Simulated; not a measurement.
# NbN: stress in a strained cell, part 2 of 2

NbN is deformed so: equal xx and yy strain of -3 %. What stress and forces result, by LAPW, PAW and all-electron datasets made for the crystal?

DFT PBEsol; a database cell (COD). «Crystal datasets» are all-electron PAW datasets made for this crystal.

### 5 Datasets made for this crystal

input.yaml reads:

```yaml
crystal:
  lattice:
    - [2.8779911034, 0.0, 0.0]
    - [-1.4389955517, 2.4924134074, 0.0]
    - [0.0, 0.0, 5.538]
  atoms:
    - { symbol: Nb, position: [0.3333333333, 0.6666666667, 0.25] }
    - { symbol: Nb, position: [0.6666666667, 0.3333333333, 0.75] }
    - { symbol: "N", position: [0.0, 0.0, 0.0] }
    - { symbol: "N", position: [0.0, 0.0, 0.5] }
kpoints:
  mp_grid: { grid: [14, 14, 7] }
scf:
  occupations: { method: fermi_dirac, width: 0.05 }
hamiltonian:
  xc: pbesol
  pseudopotentials: { kind: all_electron, datasets: crystal }
output:
  forces: true
  stress: true
  eigenvalues: true
  efg: { contact_densities: true }
```

Run with:

```
> dft run input.yaml --threads 1 --pin off --max-ram 6144MiB --backend cpu --events-out ev --progress --plain --runs-dir out
```

The log of the run:

```text
hamiltonian.pseudopotentials.datasets: crystal makes datasets for this crystal and solves the spheres of its atoms anew in each pass: cutoff 360.0 eV, the density's 1440.0 eV; for an error of 0.50 meV an atom under PBE, 2.0 meV for the cell; an energy difference from a run of another recipe may be off by several times the error for the cell, under r2SCAN by more, where some 0.1 meV an atom stays at smaller errors; N in spheres of 0.979 Å, 5 of its electrons in bands; Nb in spheres of 1.180 Å, 13 of its electrons in bands
band count auto-derived: 29 (N_el = 36.0; filled up to band 18; 22 by the electrons, moments and atoms)
Nb: output.efg is read without spin–orbit coupling, which moves field gradients at and beside such atoms by some per cent and up to a factor of two; PAW files take it under magnetization.noncollinear and magnetization.spin_orbit
Engine: dft
Pseudopotentials: kind: all_electron
Pseudopotential: Nb, paw, valence charge 13, recommended cutoff 360 eV (normal), Koelling and Harmon's equation, gaussian nucleus
Pseudopotential: N, paw, valence charge 5, recommended cutoff 360 eV (normal), Koelling and Harmon's equation, gaussian nucleus
Functional definition: PBEsol
  exchange = pbesol_x
  correlation = pbesol_c
Crystal: 4 atoms, lattice volume = 39.725 Å³
Basis set: ecut = 360 eV, 647 PW (Γ), exchange–correlation on 36×36×72 points (8 copies of the dense FFT grid, shifted against one another)
Bands: 29, of which v1, the nominal top of the filled ones, is band 18 counted from 1 (17 counted from 0)
Symmetry: 24 space group operations
Space group: P63/mmc (ITA 194), of the structure as read, at distance tolerance 3.4e-5 Å
k-points: 96 of 1372
Non-local potential: Nb, projectors of the file, l = 0: 2, l = 1: 2, l = 2: 1
Non-local potential: N, projectors of the file, l = 0: 1, l = 1: 2
PAW form: soft (Blöchl's): semilocal exchange-correlation on the pseudo side does not see the compensation charge
PAW one-centre angular grid: Nb, 590 points (default); XC on its mesh's 1837 points in the sphere
PAW one-centre angular grid: N, 110 points (default); XC on its mesh's 1949 points in the sphere
Initial density: superposition of atomic densities (neutral atoms: chi_scale 0, normalization atom)
Initial wavefunctions: pseudopotential atomic-orbital guess
Functional: x = pbesol(κ = 0.804, μ = 0.12345679012345678), c = pbesol(β = 0.046)
iter 1 solved again at ethr=6.51e-2 eV; its pass at ethr=1.00e-1 eV (dr2=2.34e1 eV) is discarded
SCF iter   1: F=—  HF=-210757.678063 eV  |F-HF|=—  |Δ(HF+E_count)|=         —  Δρ=2.18e-1  dr2=2.22e1  ethr=6.51e-2  ⟨swp⟩=2.0  Hψ=14224  notcnv=0
preconditioner: auto → Kerker (q_TF=auto, 2.684 Å⁻¹)  [metal: Δε(μ)=0.027 eV  Ē_g=22.343 eV  σ=0.050 eV  W_gap=0.13  n_scr=10 (ndim 8)  ℏωp=33.3 eV  f_vac=0.000  D(μ)=0.72/eV (n_scr^D=2)]
iter 2 solved again at ethr=5.61e-3 eV; its pass at ethr=6.17e-2 eV (dr2=2.02e0 eV) is discarded
SCF iter   2: F=—  HF=-210752.671713 eV  |F-HF|=—  |Δ(HF+E_count)|=    5.01e0  Δρ=6.60e-2  dr2=1.98e0  ethr=5.61e-3  ⟨swp⟩=2.8  Hψ=11305  notcnv=0  defer=16
SCF iter   3: F=—  HF=-210752.135152 eV  |F-HF|=—  |Δ(HF+E_count)|=   5.37e-1  Δρ=3.47e-2  dr2=2.10e-1  ethr=5.49e-3  ⟨swp⟩=3.4  Hψ=6421  notcnv=0  defer=1
SCF iter   4: F=—  HF=-210752.143514 eV  |F-HF|=—  |Δ(HF+E_count)|=   8.36e-3  Δρ=8.85e-3  dr2=1.23e-2  ethr=5.82e-4  ⟨swp⟩=3.4  Hψ=6036  notcnv=0  defer=4
SCF iter   5: F=—  HF=-210752.141107 eV  |F-HF|=—  |Δ(HF+E_count)|=   2.41e-3  Δρ=1.21e-3  dr2=6.61e-4  ethr=3.42e-5  ⟨swp⟩=3.0  Hψ=6513  notcnv=0  defer=20
SCF iter   6: F=—  HF=-210752.142388 eV  |F-HF|=—  |Δ(HF+E_count)|=   1.28e-3  Δρ=3.73e-4  dr2=1.67e-5  ethr=1.84e-6  ⟨swp⟩=2.7  Hψ=6009  notcnv=0  defer=7
SCF iter   7: F=—  HF=-210752.142398 eV  |F-HF|=—  |Δ(HF+E_count)|=   1.01e-5  Δρ=8.40e-5  dr2=2.15e-6  ethr=4.65e-8  ⟨swp⟩=3.0  Hψ=5213  notcnv=0  defer=4
SCF iter   8: F=—  HF=-210752.142398 eV  |F-HF|=—  |Δ(HF+E_count)|=   1.95e-7  Δρ=2.39e-5  dr2=1.89e-7  ethr=5.96e-9  ⟨swp⟩=2.6  Hψ=4620  notcnv=0  defer=4
SCF iter   9: F=-210752.142398 eV  HF=-210752.142398 eV  |F-HF|=5.68e-9  |Δ(HF+E_count)|=   4.03e-8  Δρ=5.31e-6  dr2=1.03e-8  ethr=5.25e-10  ⟨swp⟩=2.5  Hψ=4590  notcnv=0  defer=4
SCF 1 converged in 9 iterations: F = -210752.142398 eV  dr2 = 1.03e-8
  Residual-converged pass: ⟨swp⟩=3.0  Hψ=5639  notcnv=0  max |occ|·‖R‖ = 6.6e-6 eV (tolerance 6.7e-6 eV)  dr2=1.01e-8  dr2_onsite=1.58e-9  max |Δocc| = 5.6e-9
SCF converged after 9 iterations
Free energy (F): -210752.142398 eV
Harris-Foulkes:  -210752.142398 eV  (|F-HF|=5.68e-9)
Internal energy: -210752.137417 eV  (E = F + TS)
E sigma→0 (E₀):  -210752.139908 eV
Entropy (-TS):   -0.004981 eV (-1.245 meV/atom)
Past the cutoff: the bands carry plane waves up to 1.75 times it, of which those up to 1.5 times it add -0.000183 eV an atom, each by itself; the spheres take 0.000142 eV an atom off the energy for waves past 1.75 times it
By the cutoff:   a pressure is off by up to 0.007 GPa (1.2 times the spheres' own share and the shells' term, over an atom's volume, and 0.004 GPa: a bound that held against runs at twice the plane waves)
Past the cutoffs: a stress includes 0.0020 GPa for waves and charges beyond them, in addition to the slope of what the spheres take
In the spheres:  the bands' charges fall short by 1.7e-6 e at most (sound up to 1e-3)
Fermi energy:    23.557755 eV
--- Per-component energies (eV) ---
  The terms above E_closure are by the made datasets' own strengths, without shells solved beside the bands.
--- Forces (eV/Å), atoms counted from 1 ---
  atom   1  Nb     0.00000000    -0.00000000     0.00000000
  atom   2  Nb     0.00000000     0.00000000     0.00000000
  atom   3  N     -0.00000000     0.00000000     0.00000000
  atom   4  N     -0.00000000    -0.00000000     0.00000000
  max |Σ_I F_I| component: 2.63e-31 eV/Å
--- Stress (GPa, compression-positive) ---
       24.861175       0.000000       0.000000
        0.000000      24.861175       0.000000
        0.000000       0.000000       7.242927
  P = ⅓ Tr σ = 18.9884 GPa (189.884 kbar)
--- PAW observables at the nuclei: V_zz in 10²¹ V/m², potentials from the cell's mean, atoms counted from 1 ---
  atom   1  Nb V_zz =    +3.805627   η = 0.0000   by run symmetry: allowed
            electrostatic potential = -6145.573096 V   contact ρ = 540084.678740 e/Å³
  atom   2  Nb V_zz =    +3.805627   η = 0.0000   by run symmetry: allowed
            electrostatic potential = -6145.573096 V   contact ρ = 540084.678740 e/Å³
  atom   3  N  V_zz =    -0.448899   η = 0.0000   by run symmetry: allowed
            electrostatic potential = -526.503296 V   contact ρ = 1404.212545 e/Å³
  atom   4  N  V_zz =    -0.448899   η = 0.0000   by run symmetry: allowed
            electrostatic potential = -526.503296 V   contact ρ = 1404.212545 e/Å³
--- Band table (eV; the first three rows and the last of 96) ---
  k-point 0: bands = ["-32.2886", "-32.1933", "-9.2113", "-8.2164", "-7.6925", "-7.6925", "-7.6555", "-7.6555", "5.8184", "8.6357", "14.4104", "18.2767", "18.2767", "19.4178", "19.4178", "20.1921", "20.5278", "22.4198", "22.4198", "24.1324", "24.1324", "24.1396", "26.7002", "27.1942", "27.1942", "28.6812"]
  k-point 1: bands = ["-32.2840", "-32.1981", "-9.1660", "-8.2703", "-7.6907", "-7.6907", "-7.6574", "-7.6574", "5.9368", "8.4530", "14.6357", "18.2986", "18.2986", "19.2619", "19.2917", "19.2917", "21.3835", "22.6562", "22.6562", "24.0934", "24.2385", "24.2385", "26.8398", "27.0291", "27.0291", "28.4161"]
  k-point 2: bands = ["-32.2708", "-32.2114", "-9.0371", "-8.4183", "-7.6855", "-7.6855", "-7.6625", "-7.6625", "6.2742", "7.9846", "15.2392", "18.1608", "18.3721", "18.3721", "19.0157", "19.0157", "22.2716", "23.2406", "23.2406", "23.9263", "24.4678", "24.4678", "26.6655", "26.6655", "27.2240", "27.7645"]
  k-point 95: bands = ["-31.9985", "-31.9968", "-8.8854", "-8.8388", "-8.6431", "-8.6161", "-8.2244", "-8.2108", "7.7299", "7.9674", "15.2209", "15.2740", "16.9937", "17.2625", "18.3507", "18.4932", "22.7865", "22.9525", "25.6716", "25.6858", "27.0908", "27.2272", "27.2741", "27.6273", "29.1537", "29.3993"]
```

Wall time 26 s (1 thread of Arm Neoverse V1, shared host); peak memory 0.69 GiB.

This run gives: pressure 18.99 GPa; no gap; Vzz Nb1 3.81 (η = 0.00), N3 -0.45 (η = 0.00) (10²¹ V/m²).

### 6 Side by side

Stress (GPa, compression positive):

| method | xx | yy | zz | yz | xz | xy |
| --- | --- | --- | --- | --- | --- | --- |
| LAPW | 24.86 | 24.86 | 7.24 | 0.00 | 0.00 | 0.00 |
| PAW | 24.83 | 24.83 | 7.30 | 0.00 | 0.00 | 0.00 |
| crystal datasets | 24.86 | 24.86 | 7.24 | 0.00 | 0.00 | 0.00 |

```
          method  pressure (GPa)  Vzz Nb1 (10²¹ V/m²)  Vzz N3 (10²¹ V/m²)  SCF cycles, all passes
            LAPW           18.99                    –                   –                       8
             PAW           18.98                 3.75               -0.45                       6
crystal datasets           18.99                 3.81               -0.45                       9
```

### 7 What came out

The summary covers parts 1 to 2.

```
                                 quantity                                              value
                                 pressure  LAPW 18.99, PAW 18.98, crystal datasets 18.99 GPa
largest shear or deviatoric stress (LAPW)                                          11.75 GPa
```

**Reading.** The largest part of the stress beyond the pressure is 11.75 GPa in size, in the zz component; the atoms are carried along and not relaxed. No run of the undeformed cell stands beside it, so the pressure holds what the given cell had before the change. PAW: stress within 0.05 GPa of LAPW. Crystal datasets: stress within 0.01 GPa of LAPW.
